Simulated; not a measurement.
# TiO2: interstitial O, part 2 of 3

What does interstitial O do to the electrons of TiO2 (I4_1/amd host)? The defect is relaxed in a supercell and its densities are compared with the perfect crystal's.

DFT PBE, scalar-relativistic, plane waves, PAW.

### 4 The neutral defect

input.yaml

```yaml
crystal:
  lattice:
    - [5.6763, -1.8921, -4.7573]
    - [-1.8921, 5.6763, -4.7573]
    - [7.5684, 7.5684, 0.0]
  atoms:
    - { symbol: Ti, position: [0.0053941634, -0.003302269, 0.0021231] }
    - { symbol: Ti, position: [0.5032077137, 0.4951724136, 0.0026111935] }
    - { symbol: Ti, position: [0.7526452737, 0.2470056508, 0.2539197172] }
    - { symbol: Ti, position: [0.2593782996, 0.7458105919, 0.2475284891] }
    - { symbol: Ti, position: [0.5029346114, 0.500180883, 0.499586638] }
    - { symbol: Ti, position: [0.00113127, 0.002885419, 0.5067755669] }
    - { symbol: Ti, position: [0.2513025676, 0.7496758075, 0.7519745247] }
    - { symbol: Ti, position: [0.7534667083, 0.2467825197, 0.7546399169] }
    - { symbol: Ti, position: [0.6310114499, 0.8716449303, 0.2527181742] }
    - { symbol: Ti, position: [0.1251840411, 0.3732872487, 0.2528796833] }
    - { symbol: Ti, position: [0.3796611201, 0.1232725368, 0.5031483966] }
    - { symbol: Ti, position: [0.8767898821, 0.6204759337, 0.5041591929] }
    - { symbol: Ti, position: [0.1285990114, 0.3729395033, 0.7518320502] }
    - { symbol: Ti, position: [0.6266473948, 0.8693479983, 0.7532202233] }
    - { symbol: Ti, position: [0.8784131361, 0.6221342489, 0.0019670955] }
    - { symbol: Ti, position: [0.3775801959, 0.1221036809, 0.0013527887] }
    - { symbol: O, position: [0.7943204577, 0.7924408275, 0.1043819388] }
    - { symbol: O, position: [0.2918122798, 0.2912115396, 0.1053270157] }
    - { symbol: O, position: [0.5458160245, 0.0383654659, 0.3569583898] }
    - { symbol: O, position: [0.0471554882, 0.5420390972, 0.356462227] }
    - { symbol: O, position: [0.2949124542, 0.2894312894, 0.6074298756] }
    - { symbol: O, position: [0.7996898244, 0.7884769242, 0.6077085403] }
    - { symbol: O, position: [0.044301381, 0.5402055449, 0.8552373556] }
    - { symbol: O, position: [0.5453025151, 0.0373437694, 0.8568891756] }
    - { symbol: O, position: [0.4385510216, 0.6535982656, 0.3418826197], spin: 0.2 }
    - { symbol: O, position: [0.9099690308, 0.1827905148, 0.3661803285] }
    - { symbol: O, position: [0.1619387155, 0.929904337, 0.619774398], spin: 0.2 }
    - { symbol: O, position: [0.6718161713, 0.4171972229, 0.6055178151] }
    - { symbol: O, position: [0.9189761897, 0.1615605673, 0.858535219] }
    - { symbol: O, position: [0.4199523051, 0.6628026011, 0.8556481954] }
    - { symbol: O, position: [0.6689061708, 0.4116247558, 0.1074632716] }
    - { symbol: O, position: [0.1845505129, 0.9070534605, 0.0912407899] }
    - { symbol: O, position: [0.8470525831, 0.0767822244, 0.1538342442] }
    - { symbol: O, position: [0.3384185681, 0.5829148665, 0.1471773323] }
    - { symbol: O, position: [0.5855165286, 0.3298839195, 0.3994072185] }
    - { symbol: O, position: [0.0384833805, 0.8786220685, 0.3518839186], spin: 0.2 }
    - { symbol: O, position: [0.331345796, 0.5893446458, 0.6406680008], spin: 0.2 }
    - { symbol: O, position: [0.836880285, 0.0822174491, 0.6477208108] }
    - { symbol: O, position: [0.0863473006, 0.8282003213, 0.8997945589] }
    - { symbol: O, position: [0.5878178756, 0.3309433809, 0.8979597684] }
    - { symbol: O, position: [0.2161350892, 0.1991814976, 0.3934620976] }
    - { symbol: O, position: [0.7060424518, 0.7076910901, 0.4014858411] }
    - { symbol: O, position: [0.9592267296, 0.4495299133, 0.6514589548] }
    - { symbol: O, position: [0.4669040569, 0.9540521575, 0.6451932241] }
    - { symbol: O, position: [0.7109114882, 0.7045122305, 0.898834674] }
    - { symbol: O, position: [0.2118570376, 0.210637564, 0.8981504265] }
    - { symbol: O, position: [0.4544915274, 0.9617806233, 0.1548694311] }
    - { symbol: O, position: [0.9632675938, 0.4572123867, 0.1459209001] }
    - { symbol: O, position: [0.1365124692, 0.7823258862, 0.4466328251], spin: 0.2 }
magnetization:
  spin_polarized: true
basis:
  ecutwfc: 420
  fft_grid_basis: typed
kpoints:
  mp_grid: { grid: [2, 2, 1] }
hamiltonian:
  xc: pbe
  pseudopotentials: { kind: paw }
scf:
  occupations: { method: gaussian, width: 0.05 }
output:
  forces: true
  stress: false
  eigenvalues: true
  bader: true
  write_density: true
  volumetric_format: npy
  populations: true
```

On the command line:

```
dft run input.yaml --threads 4 --pin off --max-ram 10240MiB --backend cpu --events-out ev --progress --plain --runs-dir out
```

Log:

```text
Warning: RAYON_NUM_THREADS=4 ignored (pool sized by the plan → 4); use --threads N
Engine: dft, x86_64-unknown-linux-gnu
Pseudopotentials: kind: paw
Pseudopotential: Ti, paw, valence charge 12, recommended cutoff 420 eV (normal), Ti.paw
Pseudopotential: O, paw, valence charge 6, recommended cutoff 420 eV (normal), O.paw
Functional definition: PBE
  parameter kappa = 0.804
  parameter beta = 0.06672455060314922
  exchange = pbe_x(kappa = kappa, mu = beta*pi^2/3)
  correlation = pbe_c(beta = beta)
Crystal: 49 atoms, lattice volume = 545.003 Å³
Basis set: ecut = 420 eV, 10631 PW (Γ), exchange–correlation on 108×108×144 points (8 copies of the dense FFT grid, shifted against one another)
Bands: 245, of which v1, the nominal top of the filled ones, is band 195 counted from 1 (194 counted from 0)
Symmetry: 1 space group operations
Space group: P1 (ITA 1), of the structure as read, at distance tolerance 8.2e-5 Å
Magnetic group: BNS 1.1 (UNI 1), of the structure as read, at distance tolerance 8.2e-5 Å
k-points: 4
Non-local potential: Ti, projectors of the file, l = 0: 3, l = 1: 2, l = 2: 3, l = 3: 1
Non-local potential: O, projectors of the file, l = 0: 2, l = 1: 2, l = 2: 1
PAW form: soft (Blöchl's): semilocal exchange-correlation on the pseudo side does not see the compensation charge
PAW one-centre angular grid: Ti, 590 points (default); XC on 64 Gauss nodes
PAW one-centre angular grid: O, 110 points (default); XC on 64 Gauss nodes
Initial density: superposition of atomic densities (chi_scale 0.1, normalization cell, long waves kept (reshape's long-wave potential 0.20 eV rms))
Starting moments: Σ|m| = 1 μB on 5 of 49 sites
Initial wavefunctions: pseudopotential atomic-orbital guess
Functional: x = pbe(κ = 0.804, μ = 0.2195149727645171), c = pbe(β = 0.06672455060314922)
SCF iter   1: F=—  HF=-58785.305171 eV  |F-HF|=—  |Δ(HF+E_count)|=         —  Δρ=4.05e-2 (↑4.05e-2 ↓3.72e-2)  dr2=4.66e1  dr2_m=1.18e-1  M=0.000 μB ∫|m|=0.273 μB  β_m=0.30  ethr=3.10e-3  ⟨swp⟩=4.5  Hψ=7342  notcnv=0  defer=9
Mixer restart at iter 1: flushing history
preconditioner: auto → Resta (q_TF=auto, 2.580 Å⁻¹)  ε∞=7.9  [insulator: Δε(μ)=0.377 eV  Ē_g=9.797 eV  σ=0.050 eV  W_gap=1.00  n_scr=154 (ndim 8)  ℏωp=25.7 eV  f_vac=0.000  D(μ)=0.00/eV (n_scr^D=0)  ε∞_Penn≈7.9]
spin=Collinear: Resta preconditioning applied to the charge; magnetization (m = ρ↑ − ρ↓) channel mixes plain (no charge-response kernel on spin).
SCF iter   2: F=—  HF=-58778.650933 eV  |F-HF|=—  |Δ(HF+E_count)|=    6.65e0  Δρ=2.32e-2 (↑2.32e-2 ↓2.25e-2)  dr2=1.61e1  dr2_m=7.68e-2  M=0.000 μB ∫|m|=0.143 μB  β_m=0.45  ethr=3.10e-3  ⟨swp⟩=2.0  Hψ=3352  notcnv=0  defer=352
[... 10 lines left out ...]
SCF iter  13: F=—  HF=-58783.145339 eV  |F-HF|=—  |Δ(HF+E_count)|=   1.02e-6  Δρ=5.27e-6 (↑5.11e-6 ↓5.27e-6)  dr2=7.66e-7  dr2_m=2.34e-10  M=0.000 μB ∫|m|=0.000 μB  β_m=0.79  ethr=1.13e-9  ⟨swp⟩=2.0  Hψ=2837  notcnv=0  defer=354
SCF iter  14: F=—  HF=-58783.145339 eV  |F-HF|=—  |Δ(HF+E_count)|=   4.30e-7  Δρ=2.72e-6 (↑2.72e-6 ↓2.71e-6)  dr2=2.06e-7  dr2_m=1.18e-11  M=0.000 μB ∫|m|=0.000 μB  β_m=0.84  ethr=1.96e-10  ⟨swp⟩=2.0  Hψ=2752  notcnv=0  defer=354
SCF iter  15: F=-58783.145339 eV  HF=-58783.145339 eV  |F-HF|=3.69e-8  |Δ(HF+E_count)|=   8.26e-8  Δρ=1.91e-6 (↑1.91e-6 ↓1.91e-6)  dr2=9.08e-8  dr2_m=5.10e-13  M=0.000 μB ∫|m|=0.000 μB  ethr=2.56e-11  ⟨swp⟩=10.5  Hψ=9050  notcnv=0
SCF 1 converged in 15 iterations: F = -58783.145339 eV  dr2 = 9.08e-8
WARN: the starting moments were not kept: the SCF closed with an absolute magnetisation of 1.4e-6 μB, where they sum to 1 μB in size (5 sites). That is at most 0.1 of that sum. Measured as dr2_m measures the in/out step, that magnetisation stands 8.8e-14 eV from none, at or under the dr2_threshold of 1.0e-7 eV: it is no larger than a step whose dr2_m would equal this threshold. The system may hold no moment; this SCF shows only that its start led to no more than that. To try another start: raise the starting moments (crystal.atoms[].spin, magnetization.per_species, magnetization.initial_magnetization, or on a non-collinear deck that types none of these the spinor_matrix: blocks that start its atoms; where the total moment is fixed, keep their sum and leave initial_magnetization as it is; typed ones take the place of any that the run laid by itself, positive ones on a crystal's lanthanoids without a Hubbard term where scf.initial_density.shell_occupations: [] is typed) or, if the notice of its spin-set hold's release reads "site moments contracting" or "site moments show no strong build", lengthen the hold (scf.mixing.spin_hold: { on: { confirm: 4 } }). Each may lead to a state that holds a moment. A second SCF, from the converged charge density, with the starting moments and any scf.initial_density.shell_occupations laid on it anew, would have followed, and was not run: the deck does not ask for one (magnetization.retry_lost_moments is false, the default). To let it run, set magnetization.retry_lost_moments: true and run the deck again, where that key's refused combinations let it; where memory then withholds it, that run's warning says so.
SCF converged after 15 iterations
Magnetization: 0.0000 μB (195.0000 up, 195.0000 down)
Absolute magnetization: 0.0000 μB (∫|ρ↑−ρ↓|, with the PAW one-centre terms)
Spin contamination: 0.0000 ħ² per cell (⟨S²⟩ above its minimum at these occupations)
Per-site moments (μB) at R_I (Å): [(2.4040444270510176e-9, 0.7907587934875732), (3.4038394709246275e-9, 0.7928412874073646), (1.5683403772015512e-8, 0.7941457093363311), (3.2541452307061644e-8, 0.7740928332942258), (4.057303391028499e-8, 0.7869683224498735), (2.3117835101858633e-8, 0.7721998654250849), (2.4006348097152064e-8, 0.7871788431641494), (1.3785844470542001e-9, 0.7901619248341928), (3.077641467163909e-8, 0.787974848428249), (1.886686444634243e-8, 0.7935251221878066), (2.9095989214496702e-8, 0.7965048400667406), (1.3497835420044475e-8, 0.7971260655814976), (1.5574240280902544e-8, 0.7909636033161721), (-7.86337802605319e-10, 0.7913541575847851), (7.055795389817027e-9, 0.792559740614131), (9.31666124393967e-10, 0.7940463482881163), (-2.9231051185089115e-8, 0.7935984209327872), (5.012544404962878e-9, 0.8003000992114613), (-2.7572143824375907e-8, 0.7985023753851355), (-1.810131294873471e-8, 0.7983803515972341), (-3.079792277791646e-8, 0.7929936168206579), (1.336881654718104e-8, 0.7971260655814976), (6.13167388361957e-9, 0.7966384879852637), (-4.104791984852714e-9, 0.797219429552518), (-6.617165974822939e-8, 0.7869683224498735), (-1.5779501256116525e-8, 0.7941457093363311), (-6.036192578961442e-8, 0.7871788431641494), (-1.2576501251037953e-8, 0.8011637146199101), (3.6013663513986884e-9, 0.7942056541799823), (9.924154928956911e-9, 0.8018695852345646), (2.955872728331586e-9, 0.7970094436744913), (7.45503761711946e-9, 0.7907587934875732), (-1.0054394524105987e-8, 0.799775400421392), (-3.7626964153556127e-8, 0.7740928332942258), (-2.7677027046910116e-8, 0.7949346420105938), (-1.0451778156869642e-8, 0.6005350953902995), (-7.942897562838516e-8, 0.8002757348249416), (-1.426387881897528e-8, 0.7721998654250849), (9.67089185327874e-9, 0.7925848337758278), (7.611765144959384e-9, 0.7901619248341928), (-2.1552866079398987e-8, 0.8040489638199445), (-4.2584826925095766e-8, 0.787974848428249), (-2.531511521852543e-9, 0.7909636033161721), (-1.4632661778475118e-8, 0.7913541575847851), (-7.922595598002497e-9, 0.7961942430514458), (3.929382627476228e-9, 0.7938144286583976), (-2.1050975321398264e-8, 0.8025839756117167), (-3.196917264567727e-8, 0.792559740614131), (-1.770304969859725e-8, 0.6005350953902995)]
Free energy (F): -58783.145339 eV
Harris-Foulkes:  -58783.145339 eV  (|F-HF|=3.69e-8)
Internal energy: -58783.145339 eV  (E = F + TS)
E sigma→0 (E₀):  -58783.145339 eV
Fermi energy:    8.684847 eV
--- Per-component energies (eV) ---
  E_band       = -3585.547773
  E_kinetic    = 10165.641371
  E_local      = -28582.612874  (includes V_loc(G=0)·N_el)
  E_nonlocal   = 1622.472453
  E_hartree    = 11071.796254
  E_xc         = -4018.168571
  E_vxc        = -5089.667150  (∫ρ·V_xc dr)
  E_paw        = -21936.105169  (= ΣΔE_a)
  E_vpaw       = -3845.063419  (= ΣTr[D̂ρ^β])
  E_aug_tail   = 0.083149  (compensation charges beyond the density's cutoff)
  E_ewald      = -27106.251952
  E_smearing   = -0.000000  (= −TS)
  E_closure    = -0.000000  (closes the sum)
  Σ components = -58783.145339   (vs F -58783.145339, Δ=0.00e0)
--- Forces (eV/Å), atoms counted from 1 ---
  atom   1  Ti     0.00898982    -0.00262230     0.00117343
  atom   2  Ti     0.00324418     0.00152977     0.00139716
  atom   3  Ti     0.00706113     0.00526263     0.00673956
  atom   4  Ti     0.00287286     0.00878163     0.00619380
  atom   5  Ti     0.00960518    -0.00569900     0.01697820
  atom   6  Ti     0.00047694    -0.01112072    -0.00036014
  atom   7  Ti    -0.01225429    -0.00320429    -0.02652090
  atom   8  Ti    -0.01018574    -0.01632184    -0.04211099
  atom   9  Ti    -0.00752012     0.00057990    -0.01278580
  atom  10  Ti     0.02429208     0.00439308     0.02265753
  atom  11  Ti     0.00282436     0.00867890    -0.00943896
  atom  12  Ti     0.00105061     0.01774521     0.01778380
  atom  13  Ti    -0.01870044     0.00313657    -0.00644520
  atom  14  Ti    -0.00220559    -0.00074095    -0.01107973
  atom  15  Ti     0.00047430    -0.00168858    -0.00811097
  atom  16  Ti     0.00919716     0.00146701     0.02552373
  atom  17  O     -0.00171901    -0.00467635     0.00512149
  atom  18  O      0.00471017    -0.00707859    -0.00522748
  atom  19  O      0.00547975    -0.00761926     0.00108539
  atom  20  O     -0.00073116    -0.00337719    -0.01571935
  atom  21  O      0.00152414    -0.00878483     0.00150690
  atom  22  O     -0.00022940    -0.00771634     0.00961437
  atom  23  O     -0.00011866     0.01056225     0.01425861
  atom  24  O      0.00924004    -0.00128941     0.00453726
  atom  25  O     -0.00915708     0.00247066     0.02060127
  atom  26  O     -0.01670390    -0.00126671    -0.02231322
  atom  27  O      0.00613899    -0.00942523     0.01589659
  atom  28  O      0.00604872     0.00092222    -0.01191623
  atom  29  O      0.01908282    -0.00265008     0.01035002
  atom  30  O      0.01321798    -0.00334228     0.00398913
  atom  31  O      0.00159917     0.00220106     0.00302682
  atom  32  O     -0.00088278    -0.00166339    -0.01287428
  atom  33  O     -0.00976945    -0.00397028     0.01671511
  atom  34  O     -0.00775916    -0.01084437    -0.00901467
  atom  35  O      0.00356332    -0.00634584     0.00570444
  atom  36  O     -0.01285266    -0.00051997    -0.01567069
  atom  37  O     -0.00644579     0.00717763    -0.00661754
  atom  38  O     -0.00342993     0.01323600     0.00598815
  atom  39  O      0.00583808     0.01215196     0.00574435
  atom  40  O      0.00135699     0.00904905    -0.00309796
  atom  41  O     -0.01211171     0.00211310     0.00400784
  atom  42  O      0.01361280     0.00157459    -0.02129683
  atom  43  O      0.02100585     0.00077342     0.01100156
  atom  44  O      0.00593832     0.00416877     0.00799211
  atom  45  O     -0.00094730    -0.00569049     0.00265591
  atom  46  O     -0.00732280     0.00000535    -0.00427686
  atom  47  O      0.00125195     0.00178284    -0.01274155
  atom  48  O     -0.01690119    -0.00021508    -0.00913070
  atom  49  O     -0.03176446     0.00813389     0.01855072
  max |Σ_I F_I| component: 4.52e-5 eV/Å
--- Band table (eV; the first three rows and the last of 8) ---
[... 4 lines left out ...]
--- Löwdin populations: 49 sites ---
  site symbol       q [e]    m [muB]
     0     Ti     10.6491     0.0000
     1     Ti     10.6442     0.0000
     2     Ti     10.6471     0.0000
     3     Ti     10.6702     0.0000
     4     Ti     10.6478     0.0000
     5     Ti     10.6687     0.0000
     6     Ti     10.6474     0.0000
     7     Ti     10.6451     0.0000
     8     Ti     10.6470     0.0000
     9     Ti     10.6471     0.0000
    10     Ti     10.6488     0.0000
    11     Ti     10.6780     0.0000
    12     Ti     10.6427     0.0000
    13     Ti     10.6433     0.0000
    14     Ti     10.6426     0.0000
    15     Ti     10.6493     0.0000
    16      O      6.6399    -0.0000
    17      O      6.6403     0.0000
    18      O      6.6386    -0.0000
    19      O      6.6448    -0.0000
    20      O      6.6429    -0.0000
    21      O      6.6405     0.0000
    22      O      6.6370     0.0000
    23      O      6.6436    -0.0000
    24      O      6.6192    -0.0000
    25      O      6.6208    -0.0000
    26      O      6.6220    -0.0000
    27      O      6.6340    -0.0000
    28      O      6.6398     0.0000
    29      O      6.6401     0.0000
    30      O      6.6438     0.0000
    31      O      6.6209     0.0000
    32      O      6.6558    -0.0000
    33      O      6.6105    -0.0000
    34      O      6.6253    -0.0000
    35      O      6.3055    -0.0000
    36      O      6.6549    -0.0000
    37      O      6.6092    -0.0000
    38      O      6.6236     0.0000
    39      O      6.6343     0.0000
    40      O      6.6441    -0.0000
    41      O      6.6253    -0.0000
    42      O      6.6265    -0.0000
    43      O      6.6368    -0.0000
    44      O      6.6393    -0.0000
    45      O      6.6393     0.0000
    46      O      6.6462    -0.0000
    47      O      6.6362    -0.0000
    48      O      6.3080    -0.0000
  spilling = 0.003315 (of n_electrons = 390.000000)
--- Bader charges: 49 sites ---
  site symbol  charge [e]  shift [e]    m [muB]
     0     Ti      2.2718     0.0044     0.0000
     1     Ti      2.2760     0.0043     0.0000
     2     Ti      2.2705     0.0043     0.0000
     3     Ti      2.2528     0.0038     0.0000
     4     Ti      2.2724     0.0044     0.0000
     5     Ti      2.2521     0.0038     0.0000
     6     Ti      2.2706     0.0043     0.0000
     7     Ti      2.2785     0.0044     0.0000
     8     Ti      2.2717     0.0043     0.0000
     9     Ti      2.2708     0.0043     0.0000
    10     Ti      2.2728     0.0044     0.0000
    11     Ti      2.2505     0.0038     0.0000
    12     Ti      2.2764     0.0044     0.0000
    13     Ti      2.2745     0.0043     0.0000
    14     Ti      2.2757     0.0043     0.0000
    15     Ti      2.2717     0.0043     0.0000
    16      O     -1.1401     0.0022     0.0000
    17      O     -1.1352     0.0020     0.0000
    18      O     -1.1357     0.0021     0.0000
    19      O     -1.1388     0.0021     0.0000
    20      O     -1.1426     0.0022     0.0000
    21      O     -1.1342     0.0022     0.0000
    22      O     -1.1367     0.0022     0.0000
    23      O     -1.1420     0.0021     0.0000
    24      O     -1.1184     0.0023     0.0000
    25      O     -1.1185     0.0023     0.0000
    26      O     -1.1212     0.0023     0.0000
    27      O     -1.1323     0.0021     0.0000
    28      O     -1.1383     0.0022     0.0000
    29      O     -1.1381     0.0021     0.0000
    30      O     -1.1404     0.0021     0.0000
    31      O     -1.1206     0.0023     0.0000
    32      O     -1.1479     0.0019     0.0000
    33      O     -1.1203     0.0024     0.0000
    34      O     -1.1280     0.0023     0.0000
    35      O     -0.5845     0.0000     0.0000
    36      O     -1.1472     0.0019     0.0000
    37      O     -1.1192     0.0025     0.0000
    38      O     -1.1259     0.0024     0.0000
    39      O     -1.1391     0.0023     0.0000
    40      O     -1.1384     0.0020     0.0000
    41      O     -1.1262     0.0023     0.0000
    42      O     -1.1275     0.0024     0.0000
    43      O     -1.1366     0.0022     0.0000
    44      O     -1.1381     0.0022     0.0000
    45      O     -1.1387     0.0022     0.0000
    46      O     -1.1397     0.0020     0.0000
    47      O     -1.1362     0.0022     0.0000
    48      O     -0.5823     0.0001     0.0000
  estimated error of the sums over rays = 6.0e-4 e
```

It took 1.8 min on 4 threads of Intel Xeon 6975P-C (Granite Rapids), shared host; peak memory 2.9 GiB.

Density of the defect cell less that of the perfect one in a lattice plane of the grid's cell (edges 7.64 and 7.64 Å, at 0.500 of the third edge), which holds Ti.

Ten even steps from ' ' (-1.07 e/Å³) to '@' (2.47 e/Å³):
```
  ::--::::::::::::::--------------::::::::::..  
..::----::::::::::::--------------::::::::::::::
::--====------::::----------------::::::::::::::
::==####++------------------------::::::::::::::
--++@@@@**--------------------------::::::::::::
--==****==----------------------------::..::::--
--------------::::::----------------::....::----
------------::::::::::::------------::::::--====
------------::::::::::::------------::::::--==--
--------------::::::::::--------::::------------
----------::::::::::::::::------::::::----------
----------::::::::::::::--------::::::----------
----------::::::::::::--------------------------
----::::::::::::::::::--------------------------
--::::::::::::::::::----------------------------
--::::::::::::::..::----------------------------
----::::::::::....::====------------------------
====--------::....::====------------------------
==++==--::::::::..::==--------------------::::--
::--==--::::::::::::------------------::::::....
```
Columns run along the first of these edges and rows up along the second, over one cell in 24 and 20 even steps from the bottom left corner. Atoms in the plane (fractional): Ti at (0.50, 0.50), Ti at (0.00, 0.00), Ti at (0.38, 0.12), Ti at (0.88, 0.62).

[end of part 2 of 3]
